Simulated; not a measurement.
# C₂H₂AlClS: reading failed and doubtful runs

Aim: try 3 inputs for C₂H₂AlClS as typed, read how each ends, and find what has to change.

Computed with an electronic-structure code, Gaussian basis. Level: the settings change from run to run.

### 1 The relaxed structure

An earlier PBE0-D4 in a triple-zeta def2 set relaxation fixed the geometry.

7 atoms, charge 0, spin multiplicity 1.

Atoms are counted from 1 here; the program's logs count them from 0.

Bond lengths: S1–C2 1.868 Å, S1–Al4 2.120 Å, C2–C3 1.322 Å, C2–Al4 1.864 Å, C3–H6 1.085 Å, C3–H7 1.087 Å, Al4–Cl5 2.065 Å. Angles: C2–S1–Al4 55.3°, S1–C2–C3 126.7°, S1–C2–Al4 69.2°, C3–C2–Al4 164.1°, C2–C3–H6 119.9°, C2–C3–H7 122.8°, H6–C3–H7 117.3°, S1–Al4–C2 55.5°, S1–Al4–Cl5 148.6°, C2–Al4–Cl5 156.0°.

### 2 Attempt 1

The input, in.yaml:

```yaml
crystal:
  periodic: [false, false, false]
  atoms:
    - {symbol: S, position_ang: [-0.890643, -1.545523, -0.606959]}
    - {symbol: C, position_ang: [0.135667, -0.148649, 0.089130]}
    - {symbol: C, position_ang: [1.202625, -0.261810, 0.860758]}
    - {symbol: Al, position_ang: [-1.269208, 0.513094, -0.942623]}
    - {symbol: Cl, position_ang: [-2.436267, 1.968648, -1.827557]}
    - {symbol: H, position_ang: [1.718511, 0.628574, 1.204851]}
    - {symbol: H, position_ang: [1.600415, -1.222335, 1.176600]}
basis:
  gaussian: {orbitals: ANO-RCC-VTZP}
hamiltonian: {xc: {name: HF}}
correlation: {method: mp2, frozen_orbitals: {S: 0}}
```

The run is started by

```sh
$ dft run in.yaml --threads 2 --pin off --events-out ev --progress --plain --max-ram 4352MiB
```

What it wrote:

```text
Functional definition: HF
  name "HF"
  cite "Fock, Z. Phys. 61, 126 (1930) doi:10.1007/BF01340294"
  parent pbe
  exchange = exact_x
  correlation = 0
Error: "frozen_orbitals" has no count for C
```

Wall time 0.1 s (2 threads of Intel Xeon 6975P-C, shared host).

What is wrong: Refused before any calculation. Frozen orbitals are typed for one element alone, and the program wants a count for each. Fix: leave frozen_orbitals out, or give every element a count that its core really has.

### 3 Attempt 2

The input, in.yaml:

```yaml
crystal:
  periodic: [false, false, false]
  atoms:
    - {symbol: S, position_ang: [-0.890643, -1.545523, -0.606959]}
    - {symbol: C, position_ang: [0.135667, -0.148649, 0.089130]}
    - {symbol: C, position_ang: [1.202625, -0.261810, 0.860758]}
    - {symbol: Al, position_ang: [-2.386267, 2.018648, -1.777557]}
    - {symbol: Cl, position_ang: [-2.436267, 1.968648, -1.827557]}
    - {symbol: H, position_ang: [1.718511, 0.628574, 1.204851]}
    - {symbol: H, position_ang: [1.600415, -1.222335, 1.176600]}
basis:
  gaussian: {orbitals: pcseg-2, fitting: {mean_field: def2-universal-jkfit}}
hamiltonian: {xc: {name: BHLYP}, dispersion: d3bjatm}
scf: {lower_state_search: off}
output: {forces: true}
```

The command is unchanged.

What it wrote (excerpt; [...] marks lines left out):

```text
Functional definition: BHLYP
  name "BHLYP"
  cite "Becke, J. Chem. Phys. 98, 1372 (1993) doi:10.1063/1.464304"
  cite "Becke, Phys. Rev. A 38, 3098 (1988) doi:10.1103/PhysRevA.38.3098"
  cite "Lee, Yang & Parr, Phys. Rev. B 37, 785 (1988) doi:10.1103/PhysRevB.37.785"
[...]
570 factors; integrals over basis functions are off by at most 1.0e0 eV
[...]
mean field -11172.69401387 eV, -410.5889318856 hartree, gradient 2.3e-6 eV, S^2 0.000000; 0 other end points of the search recorded, 0 dependent functions left out
[...]
reference -11172.69420168 eV, -410.5889387877 hartree; 30, 30 occupied and 160, 160 virtual orbitals, 570 factors
Total energy: -11172.99719878 eV, -410.6000737258 hartree
Atom 0 at    -0.890643    -1.545523    -0.606959 Å, force     1.434141     6.498636     0.216210 eV/Å
Atom 1 at     0.135667    -0.148649     0.089130 Å, force    -3.933548    -1.823563    -0.568392 eV/Å
Atom 2 at     1.202625    -0.261810     0.860758 Å, force    -1.989620     3.076127    -2.588010 eV/Å
Atom 3 at    -2.386267     2.018648    -1.777557 Å, force 208336.992042 208235.147401 208313.430107 eV/Å
Atom 4 at    -2.436267     1.968648    -1.827557 Å, force -208331.587093 -208242.689314 -208309.949680 eV/Å
Atom 5 at     1.718511     0.628574     1.204851 Å, force    -0.053753    -0.519603     0.112966 eV/Å
Atom 6 at     1.600415    -1.222335     1.176600 Å, force    -0.862168     0.310315    -0.653201 eV/Å
Dipole moment:    -0.082038     0.293334    -0.111088 e Å
Checks for a lower state left out: stability, starts, cluster_reference, orbital_swaps, neighbouring_geometries, increment
```

Wall time 2.3 s (2 threads of Intel Xeon 6975P-C, shared host); peak memory 0.29 GiB.

**Diagnosis.** It ended without an error, which proves nothing about the input. One atom was put on top of another. The shortest distance is 0.09 Å (Al4–Cl5), against 1.09 Å in the relaxed molecule. Its energy is no property of the relaxed molecule. Fix: restore the atom's position.

### 4 Attempt 3

The input, in.yaml:

```yaml
crystal:
  periodic: [false, false, false]
  atoms:
    - {symbol: S, position_ang: [-0.791084, -1.582444, -0.624312]}
    - {symbol: C, position_ang: [0.185464, -0.196620, 0.040135]}
    - {symbol: C, position_ang: [1.186358, -0.176267, 0.769394]}
    - {symbol: Al, position_ang: [-1.092233, 0.483459, -0.976460]}
    - {symbol: Cl, position_ang: [-2.488024, 1.971869, -1.755796]}
    - {symbol: H, position_ang: [1.825532, 0.681420, 1.281337]}
    - {symbol: H, position_ang: [1.605613, -1.135785, 1.224698]}
basis:
  gaussian: {orbitals: def2-SVPD}
hamiltonian: {xc: {name: wB97M-V}, dispersion: d4}
correlation: {electrons: outside_noble_gas}
```

Launched as before.

What it wrote:

```text
Error: invalid value for `hamiltonian.dispersion`: no damping is tabulated for this functional; type it, or the functional that lends it
```

It took 0.05 s on 2 threads of Intel Xeon 6975P-C, shared host.

Diagnosis: Refused before any calculation. The dispersion term doesn't go with the functional. Its coordinates are also moved off the relaxed structure. Fix: leave the dispersion key out, since this functional holds its own nonlocal correlation.

### 5 How the tries ended

```
attempt              level      ended                                                                                    cause    time
      1   MP2/ANO-RCC-VTZP    refused  frozen orbitals are typed for one element alone, and the program wants a count for each   0.1 s
      2      BHLYP/pcseg-2  converged                                                       one atom was put on top of another   2.3 s
      3  wB97M-V/def2-SVPD    refused                                       the dispersion term doesn't go with the functional  0.05 s
```

In words: 2 refused, 1 converged. A refusal costs next to no computing time. The dangerous case is the input that converges on a wrong geometry, charge, spin, basis or grid: often only a look at the input shows it.
